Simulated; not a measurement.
# SiO2: In on a Si site

Aim: put In on a Si site into a supercell of SiO2, relax it, and see where its spin, its levels and any extra charge sit.

Computed with an electronic-structure code (DFT PBE, scalar-relativistic, plane waves, PAW, unless a step's input says otherwise).

### 1 The starting structure

It takes space group P4_32_12 (No. 96, tetragonal). Conventional cell: a = 4.933 Å, b = 4.933 Å, c = 6.465 Å, α = 90.00°, β = 90.00°, γ = 90.00°. Around Si (site symmetry 2) lie 4 O at 1.62 Å. Around O (site symmetry 1) lie 2 Si at 1.62 Å.

Coordinates:

```xyz
48
Lattice="-4.9329 4.9329 6.4645 4.9329 -4.9329 6.4645 4.9329 4.9329 -6.4645" Properties=species:S:1:pos:R:3 pbc="T T T"
Si   -0.8992    4.0337    3.2323
Si    4.0337   -0.8992    3.2323
Si    4.0337    4.0337   -3.2323
Si    4.0337    4.0337    3.2323
Si   -1.5672    1.5672    8.0806
Si    3.3657   -3.3657    8.0806
Si    3.3657    1.5672    1.6161
Si    3.3657    1.5672    8.0806
Si    0.8992    0.8992    0.0000
Si    0.8992    0.8992    6.4645
Si    0.8992    5.8321    0.0000
Si    5.8321    0.8992    0.0000
Si   -3.3657    3.3657    4.8484
Si    1.5672   -1.5672    4.8484
Si    1.5672    3.3657   -1.6161
Si    1.5672    3.3657    4.8484
O     1.3237    1.7984   -1.2804
O     1.3237    1.7984    5.1841
O     1.3237    6.7313   -1.2804
O     6.2566    1.7984   -1.2804
O     0.6681    3.7901    3.5680
O     5.6010   -1.1428    3.5680
O     5.6010    3.7901   -2.8965
O     5.6010    3.7901    3.5680
O    -1.3237    3.1345    1.9518
O    -1.3237    3.1345    8.4163
O    -1.3237    8.0674    1.9518
O     3.6092    3.1345    1.9518
O    -0.6681    1.1428    6.8002
O     4.2648   -3.7901    6.8002
O     4.2648    1.1428    0.3357
O     4.2648    1.1428    6.8002
O    -1.1428    5.6010    2.8965
O     3.7901    0.6681    2.8965
O     3.7901    5.6010   -3.5680
O     3.7901    5.6010    2.8965
O    -1.7984    3.6092    4.5127
O     3.1345   -1.3237    4.5127
O     3.1345    3.6092   -1.9518
O     3.1345    3.6092    4.5127
O    -3.7901    4.2648    6.1288
O     1.1428   -0.6681    6.1288
O     1.1428    4.2648   -0.3357
O     1.1428    4.2648    6.1288
O     1.7984    1.3237    1.2804
O     1.7984    1.3237    7.7449
O     1.7984    6.2566    1.2804
O     6.7313    1.3237    1.2804
```

The runs take a perfect supercell of 48 atoms; the defect goes to fractional position (0.659, 0.159, 0.318).

### 2 The perfect supercell

Input file input.yaml:

```yaml
crystal:
  lattice:
    - [-4.9329, 4.9329, 6.4645]
    - [4.9329, -4.9329, 6.4645]
    - [4.9329, 4.9329, -6.4645]
  atoms:
    - { symbol: Si, position: [0.658853, 0.158852, 0.317705] }
    - { symbol: Si, position: [0.158852, 0.658853, 0.317705] }
    - { symbol: Si, position: [0.158852, 0.158852, 0.817705] }
    - { symbol: Si, position: [0.658853, 0.658853, 0.817705] }
    - { symbol: Si, position: [0.783853, 0.466148, 0.0] }
    - { symbol: Si, position: [0.283852, 0.966147, 0.0] }
    - { symbol: Si, position: [0.283852, 0.466148, 0.5] }
    - { symbol: Si, position: [0.783853, 0.966147, 0.5] }
    - { symbol: Si, position: [0.091148, 0.091148, 0.182295] }
    - { symbol: Si, position: [0.591148, 0.591148, 0.182295] }
    - { symbol: Si, position: [0.591148, 0.091148, 0.682295] }
    - { symbol: Si, position: [0.091148, 0.591148, 0.682295] }
    - { symbol: Si, position: [0.716147, 0.033853, 0.0] }
    - { symbol: Si, position: [0.216148, 0.533853, 0.0] }
    - { symbol: Si, position: [0.216148, 0.033853, 0.5] }
    - { symbol: Si, position: [0.716147, 0.533853, 0.5] }
    - { symbol: O, position: [0.08325, 0.035135, 0.316455] }
    - { symbol: O, position: [0.58325, 0.535135, 0.316455] }
    - { symbol: O, position: [0.58325, 0.035135, 0.816455] }
    - { symbol: O, position: [0.08325, 0.535135, 0.816455] }
    - { symbol: O, position: [0.660135, 0.34368, 0.451885] }
    - { symbol: O, position: [0.160135, 0.84368, 0.451885] }
    - { symbol: O, position: [0.160135, 0.34368, 0.951885] }
    - { symbol: O, position: [0.660135, 0.84368, 0.951885] }
    - { symbol: O, position: [0.46868, 0.016795, 0.183545] }
    - { symbol: O, position: [0.96868, 0.516795, 0.183545] }
    - { symbol: O, position: [0.96868, 0.016795, 0.683545] }
    - { symbol: O, position: [0.46868, 0.516795, 0.683545] }
    - { symbol: O, position: [0.641795, 0.45825, 0.048115] }
    - { symbol: O, position: [0.141795, 0.95825, 0.048115] }
    - { symbol: O, position: [0.141795, 0.45825, 0.548115] }
    - { symbol: O, position: [0.641795, 0.95825, 0.548115] }
    - { symbol: O, position: [0.79175, 0.108205, 0.451885] }
    - { symbol: O, position: [0.29175, 0.608205, 0.451885] }
    - { symbol: O, position: [0.29175, 0.108205, 0.951885] }
    - { symbol: O, position: [0.79175, 0.608205, 0.951885] }
    - { symbol: O, position: [0.714865, 0.16675, 0.183545] }
    - { symbol: O, position: [0.214865, 0.66675, 0.183545] }
    - { symbol: O, position: [0.214865, 0.16675, 0.683545] }
    - { symbol: O, position: [0.714865, 0.66675, 0.683545] }
    - { symbol: O, position: [0.90632, 0.089865, 0.048115] }
    - { symbol: O, position: [0.40632, 0.589865, 0.048115] }
    - { symbol: O, position: [0.40632, 0.089865, 0.548115] }
    - { symbol: O, position: [0.90632, 0.589865, 0.548115] }
    - { symbol: O, position: [0.233205, 0.28132, 0.316455] }
    - { symbol: O, position: [0.733205, 0.78132, 0.316455] }
    - { symbol: O, position: [0.733205, 0.28132, 0.816455] }
    - { symbol: O, position: [0.233205, 0.78132, 0.816455] }
basis:
  ecutwfc: 420
  fft_grid_basis: typed
kpoints:
  mp_grid: { grid: [2, 2, 2] }
hamiltonian:
  xc: pbe
  pseudopotentials: { kind: paw }
scf:
  occupations: { method: gaussian, width: 0.05 }
output:
  forces: true
  stress: false
  eigenvalues: true
  bader: false
  write_density: true
  volumetric_format: npy
```

Command:

```console
$ dft run input.yaml --threads 4 --pin off --max-ram 10240MiB --backend cpu --events-out ev --progress --plain --runs-dir out
```

Output, shortened:

```text
Warning: the atoms were moved onto the symmetric positions of the space group found under crystal.symmetry.tolerance 1.0e-5 (fractional; no operation is sought that the atoms, as they stand in a round, miss by more than twice it, and no atom is moved by as much as it), and the run uses [...]
Warning: RAYON_NUM_THREADS=4 ignored (pool sized by the plan → 4); use --threads N
[...]
Pseudopotentials: kind: paw
Pseudopotential: Si, paw, valence charge 4, recommended cutoff 420 eV (normal), Si.paw
Pseudopotential: O, paw, valence charge 6, recommended cutoff 420 eV (normal), O.paw
Functional definition: PBE
[...]
Crystal: 48 atoms, lattice volume = 629.216 Å³
Basis set: ecut = 420 eV, 12345 PW (Γ), exchange–correlation on 128×128×128 points (8 copies of the dense FFT grid, shifted against one another)
[...]
k-points: 4 of 8
[...]
SCF iter   1: F=—  HF=-28384.418584 eV  |F-HF|=—  |Δ(HF+E_count)|=         —  Δρ=1.17e-3  dr2=2.31e-3  ethr=1.77e-3  ⟨swp⟩=6.0  Hψ=3325  notcnv=0  defer=81
[...]
SCF iter   6: F=-28384.442206 eV  HF=-28384.442206 eV  |F-HF|=5.36e-8  |Δ(HF+E_count)|=   3.35e-6  Δρ=3.65e-6  dr2=6.84e-8  ethr=3.91e-11  ⟨swp⟩=10.8  Hψ=3118  notcnv=0
[...]
SCF converged after 6 iterations
Free energy (F): -28384.442206 eV
[...]
E sigma→0 (E₀):  -28384.442206 eV
Fermi energy:    5.081866 eV
[...]
--- Forces (eV/Å), atoms counted from 1 ---
  atom   1  Si    -0.02399678    -0.02399678     0.00000000
  atom   2  Si    -0.02399678    -0.02399678    -0.00000000
  atom   3  Si    -0.02399678    -0.02399678    -0.00000000
  atom   4  Si    -0.02399678    -0.02399678     0.00000000
  atom   5  Si     0.02399678    -0.02399678     0.00000000
  atom   6  Si     0.02399678    -0.02399678     0.00000000
  atom   7  Si     0.02399678    -0.02399678    -0.00000000
  atom   8  Si     0.02399678    -0.02399678     0.00000000
[...]
--- Band table (eV) ---
[...]
```

Run time: 12 s. Hardware: 4 threads of Arm Neoverse N1, shared host; peak memory 2.2 GiB.

### 3 Relaxing the defect cell


input.yaml: that of step 2 with these lines changed.

```diff
@@ -6,3 +6,3 @@
   atoms:
-    - { symbol: Si, position: [0.658853, 0.158852, 0.317705] }
+    - { symbol: In, position: [0.6578499649, 0.16085792, 0.3195437561], spin: 0.5 }
     - { symbol: Si, position: [0.158852, 0.658853, 0.317705] }
@@ -11,5 +11,5 @@
     - { symbol: Si, position: [0.783853, 0.466148, 0.0] }
-    - { symbol: Si, position: [0.283852, 0.966147, 0.0] }
+    - { symbol: Si, position: [0.2810850751, 0.9600976119, -0.0089951704] }
     - { symbol: Si, position: [0.283852, 0.466148, 0.5] }
-    - { symbol: Si, position: [0.783853, 0.966147, 0.5] }
+    - { symbol: Si, position: [0.7853472497, 0.966899034, 0.4988820755] }
     - { symbol: Si, position: [0.091148, 0.091148, 0.182295] }
@@ -18,6 +18,6 @@
     - { symbol: Si, position: [0.091148, 0.591148, 0.682295] }
-    - { symbol: Si, position: [0.716147, 0.033853, 0.0] }
+    - { symbol: Si, position: [0.7177678538, 0.0328757653, 0.0024895684] }
     - { symbol: Si, position: [0.216148, 0.533853, 0.0] }
     - { symbol: Si, position: [0.216148, 0.033853, 0.5] }
-    - { symbol: Si, position: [0.716147, 0.533853, 0.5] }
+    - { symbol: Si, position: [0.7093266428, 0.5283848497, 0.4918247998] }
     - { symbol: O, position: [0.08325, 0.035135, 0.316455] }
@@ -26,3 +26,3 @@
     - { symbol: O, position: [0.08325, 0.535135, 0.816455] }
-    - { symbol: O, position: [0.660135, 0.34368, 0.451885] }
+    - { symbol: O, position: [0.667969186, 0.3511929933, 0.4583956446], spin: 0.5 }
     - { symbol: O, position: [0.160135, 0.84368, 0.451885] }
@@ -30,3 +30,3 @@
     - { symbol: O, position: [0.660135, 0.84368, 0.951885] }
-    - { symbol: O, position: [0.46868, 0.016795, 0.183545] }
+    - { symbol: O, position: [0.4638691909, 0.0203572817, 0.1853390253], spin: 0.5 }
     - { symbol: O, position: [0.96868, 0.516795, 0.183545] }
@@ -38,3 +38,3 @@
     - { symbol: O, position: [0.641795, 0.95825, 0.548115] }
-    - { symbol: O, position: [0.79175, 0.108205, 0.451885] }
+    - { symbol: O, position: [0.7886560711, 0.1061742674, 0.4502558034], spin: 0.5 }
     - { symbol: O, position: [0.29175, 0.608205, 0.451885] }
@@ -42,3 +42,3 @@
     - { symbol: O, position: [0.79175, 0.608205, 0.951885] }
-    - { symbol: O, position: [0.714865, 0.16675, 0.183545] }
+    - { symbol: O, position: [0.717768379, 0.1727480434, 0.187289325], spin: 0.5 }
     - { symbol: O, position: [0.214865, 0.66675, 0.183545] }
@@ -54,2 +54,4 @@
     - { symbol: O, position: [0.233205, 0.78132, 0.816455] }
+magnetization:
+  spin_polarized: true
 basis:
@@ -67,5 +69,10 @@
   stress: false
-  eigenvalues: true
+  eigenvalues: false
   bader: false
-  write_density: true
+  write_density: false
   volumetric_format: npy
+  populations: true
+relax:
+  adjacent_minimum: "off"
+  max_steps: 30
+  f_tol: 0.05
```

Command:

```console
$ dft run input.yaml --threads 4 --pin off --max-ram 10240MiB --backend cpu --events-out ev --progress --plain --runs-dir out
```

Output:

```text
settings of this run that can trade accuracy for cost: output.eigenvalues: false. Do not mix this run's numbers with those of runs without the same settings; the input reference describes each key
Warning: RAYON_NUM_THREADS=4 ignored (pool sized by the plan → 4); use --threads N
Engine: dft, aarch64-unknown-linux-gnu
[... 1 set-up line as earlier in the session ...]
Pseudopotential: In, paw, valence charge 13, recommended cutoff 420 eV (normal), In.paw
[... 3 set-up lines as earlier in the session ...]
  parameter kappa = 0.804
  parameter beta = 0.06672455060314922
  exchange = pbe_x(kappa = kappa, mu = beta*pi^2/3)
  correlation = pbe_c(beta = beta)
Crystal: 48 atoms, lattice volume = 629.216 Å³
Basis set: ecut = 420 eV, 12345 PW (Γ), exchange–correlation on 128×128×128 points (8 copies of the dense FFT grid, shifted against one another)
Bands: 182, of which v1, the nominal top of the filled ones, is band 133 counted from 1 (132 counted from 0)
Symmetry: 1 space group operations
Space group: P1 (ITA 1), of the structure as read, at distance tolerance 8.6e-5 Å
Magnetic group: BNS 1.1 (UNI 1), of the structure as read, at distance tolerance 8.6e-5 Å
k-points: 8
Non-local potential: In, projectors of the file, l = 0: 2, l = 1: 2, l = 2: 2, l = 3: 2
Non-local potential: Si, projectors of the file, l = 0: 2, l = 1: 2, l = 2: 2
Non-local potential: O, projectors of the file, l = 0: 2, l = 1: 2, l = 2: 1
PAW form: soft (Blöchl's): semilocal exchange-correlation on the pseudo side does not see the compensation charge
PAW one-centre angular grid: In, 590 points (default); XC on 64 Gauss nodes
PAW one-centre angular grid: Si, 110 points (default); XC on 64 Gauss nodes
PAW one-centre angular grid: O, 110 points (default); XC on 64 Gauss nodes
Initial density: superposition of atomic densities (chi_scale 0.1, normalization cell, long waves kept (reshape's long-wave potential 0.34 eV rms))
Starting moments: Σ|m| = 2.5 μB on 5 of 48 sites
Initial wavefunctions: pseudopotential atomic-orbital guess
Functional: x = pbe(κ = 0.804, μ = 0.2195149727645171), c = pbe(β = 0.06672455060314922)
SCF iter   1: F=—  HF=-33358.367397 eV  |F-HF|=—  |Δ(HF+E_count)|=         —  Δρ=7.15e-2 (↑5.97e-2 ↓7.15e-2)  dr2=1.04e2  dr2_m=9.37e-1  M=0.005 μB ∫|m|=0.288 μB  β_m=0.30  ethr=3.10e-3  ⟨swp⟩=6.0  Hψ=13112  notcnv=0  defer=209
preconditioner: auto → Kerker (q_TF=auto, 2.362 Å⁻¹)  [metal: Δε(μ)=0.036 eV  Ē_g=18.287 eV  σ=0.050 eV  W_gap=0.38  n_scr=152 (ndim 8)  ℏωp=24.1 eV  f_vac=0.040  D(μ)=14.28/eV (n_scr^D=80)]
spin=Collinear: Kerker preconditioning applied to the charge; magnetization (m = ρ↑ − ρ↓) channel mixes plain (no charge-response kernel on spin).
SCF iter   2: F=—  HF=-33337.637205 eV  |F-HF|=—  |Δ(HF+E_count)|=    2.07e1  Δρ=4.05e-2 (↑3.23e-2 ↓4.05e-2)  dr2=3.80e1  dr2_m=4.66e-1  M=0.028 μB ∫|m|=0.245 μB  β_m=0.30  ethr=3.10e-3  ⟨swp⟩=2.9  Hψ=5671  notcnv=0  defer=674
SCF iter   3: F=—  HF=-33328.985854 eV  |F-HF|=—  |Δ(HF+E_count)|=    8.65e0  Δρ=1.86e-2 (↑1.86e-2 ↓1.83e-2)  dr2=6.00e0  dr2_m=1.63e-1  M=0.441 μB ∫|m|=0.574 μB  β_m=0.30  ethr=3.10e-3  ⟨swp⟩=3.2  Hψ=5155  notcnv=0  defer=674
SCF iter   4: F=—  HF=-33328.341740 eV  |F-HF|=—  |Δ(HF+E_count)|=   6.44e-1  Δρ=8.64e-3 (↑8.14e-3 ↓8.64e-3)  dr2=2.41e0  dr2_m=4.65e-2  M=0.778 μB ∫|m|=0.831 μB  β_m=0.30  ethr=2.27e-3  ⟨swp⟩=2.0  Hψ=3440  notcnv=0  defer=674
SCF iter   5: F=—  HF=-33328.203467 eV  |F-HF|=—  |Δ(HF+E_count)|=   1.38e-1  Δρ=4.75e-3 (↑4.67e-3 ↓4.75e-3)  dr2=6.92e-1  dr2_m=2.07e-2  M=0.999 μB ∫|m|=1.030 μB  β_m=1.00  ethr=9.09e-4  ⟨swp⟩=2.1  Hψ=2910  notcnv=0  defer=674
SCF iter   6: F=—  HF=-33328.233801 eV  |F-HF|=—  |Δ(HF+E_count)|=   3.03e-2  Δρ=4.63e-3 (↑2.57e-3 ↓4.63e-3)  dr2=3.31e-1  dr2_m=2.92e-2  M=0.999 μB ∫|m|=1.056 μB  β_m=0.30  ethr=2.61e-4  ⟨swp⟩=2.2  Hψ=4504  notcnv=0  defer=674
[... 118 lines left out ...]
    - { symbol: O, position: [0.5851215981756095, 0.002367796478902104, 0.7738867690958652] }
    - { symbol: O, position: [0.08951401676754822, 0.5364429465535359, 0.823882699745225] }
    - { symbol: O, position: [0.6094742786102619, 0.3564572240878455, 0.46953863098455306] }
    - { symbol: O, position: [0.16209330415584494, 0.8448183697179974, 0.45318969546681903] }
    - { symbol: O, position: [0.1752820753221584, 0.34598077409778233, 0.9611090306631663] }
    - { symbol: O, position: [0.6610406593265141, 0.8569836617592367, 0.9657544820962352] }
    - { symbol: O, position: [0.4388331744654257, -0.04843387251503417, 0.13871901364308128] }
    - { symbol: O, position: [0.9675082387973322, 0.5184198378865201, 0.1860063169416059] }
    - { symbol: O, position: [0.98421974544874, 0.01388302264352409, 0.7018681815210656] }
    - { symbol: O, position: [0.4632492699502744, 0.5281650563896886, 0.695749269695795] }
    - { symbol: O, position: [0.6404829164602199, 0.45674849345012397, 0.05800813741631593] }
    - { symbol: O, position: [0.13619663639560586, 0.9550834611356971, 0.04633216277589597] }
    - { symbol: O, position: [0.13063619889604466, 0.4479531459069824, 0.5393867614467891] }
    - { symbol: O, position: [0.6529276558477404, 0.9833718059619876, 0.5298947855244669] }
    - { symbol: O, position: [0.8604300715676088, 0.11513897794190722, 0.4719323524538026] }
    - { symbol: O, position: [0.28998658491824075, 0.609309223062047, 0.45486616553255793] }
    - { symbol: O, position: [0.3049311601896044, 0.10875890940227373, 0.9642668956877729] }
    - { symbol: O, position: [0.7858548081414058, 0.6156322903738435, 0.9619439980788382] }
    - { symbol: O, position: [0.7043185164501014, 0.18926066417657425, 0.14061995426033128] }
    - { symbol: O, position: [0.21891340275664467, 0.6672958260185559, 0.18716369517745252] }
    - { symbol: O, position: [0.2311328874114257, 0.16739441853040302, 0.6942375056376207] }
    - { symbol: O, position: [0.7176303928349519, 0.687953747435573, 0.7023455612655862] }
    - { symbol: O, position: [0.9113168839466488, 0.09011226522432242, 0.04390480454808071] }
    - { symbol: O, position: [0.4166582621782897, 0.6012423202911983, 0.05750670775337102] }
    - { symbol: O, position: [0.40717503808663924, 0.08964879517338473, 0.5378623923021284] }
    - { symbol: O, position: [0.8763051136324962, 0.5460601074697411, 0.529795686587659] }
    - { symbol: O, position: [0.23669107023728775, 0.2838895832405531, 0.32158654916719365] }
    - { symbol: O, position: [0.7529816320184084, 0.7807738146524914, 0.3290319435504716] }
    - { symbol: O, position: [0.7323463102546511, 0.28757888625779593, 0.8225115356496425] }
    - { symbol: O, position: [0.1880844969004961, 0.7714730193171367, 0.7732240461437587] }
--- Löwdin populations: 48 sites ---
  site symbol       q [e]    m [muB]
     0     In     11.6964    -0.0115
     1     Si      2.2083    -0.0001
     2     Si      2.2175    -0.0007
     3     Si      2.2171    -0.0007
     4     Si      2.2081    -0.0002
     5     Si      2.2413    -0.0114
     6     Si      2.2118    -0.0005
     7     Si      2.2517    -0.0034
     8     Si      2.2077    -0.0060
     9     Si      2.2145    -0.0008
    10     Si      2.2091    -0.0018
    11     Si      2.2094    -0.0018
    12     Si      2.2418    -0.0115
    13     Si      2.2079    -0.0002
    14     Si      2.2119    -0.0005
    15     Si      2.2516    -0.0034
    16      O      6.7709     0.0102
    17      O      6.7773     0.0139
    18      O      6.7626     0.0408
    19      O      6.7826     0.0027
    20      O      6.7541     0.0864
    21      O      6.7831     0.0011
    22      O      6.7817     0.0017
    23      O      6.7726     0.0093
    24      O      6.6881     0.2397
    25      O      6.7837     0.0005
    26      O      6.7754     0.0092
    27      O      6.7774     0.0029
    28      O      6.7768     0.0020
    29      O      6.7438     0.0882
    30      O      6.7791     0.0032
    31      O      6.7749     0.0212
    32      O      6.7551     0.0846
    33      O      6.7832     0.0011
    34      O      6.7732     0.0088
    35      O      6.7817     0.0018
    36      O      6.6883     0.2390
    37      O      6.7838     0.0005
    38      O      6.7774     0.0028
    39      O      6.7756     0.0092
    40      O      6.7433     0.0886
    41      O      6.7769     0.0019
    42      O      6.7794     0.0029
    43      O      6.7750     0.0209
    44      O      6.7705     0.0110
    45      O      6.7772     0.0137
    46      O      6.7826     0.0028
    47      O      6.7628     0.0403
  spilling = 0.012920 (of n_electrons = 265.000000)
settings of this run that can trade accuracy for cost: output.eigenvalues: false. Do not mix this run's numbers with those of runs without the same settings; the input reference describes each key
```

Run time: 13 min. Hardware: 4 threads of Arm Neoverse N1, shared host; peak memory 3.2 GiB.

```tsv
step	energy from step 1 (eV)	largest force component (eV/Å)
1	0.000	19.016
2	-8.051	5.356
3	-9.842	3.194
4	-10.693	0.802
5	-10.823	0.234
6	-10.826	0.147
7	-10.854	0.074
8	-10.857	0.013
```

[end of part 1 of 3]
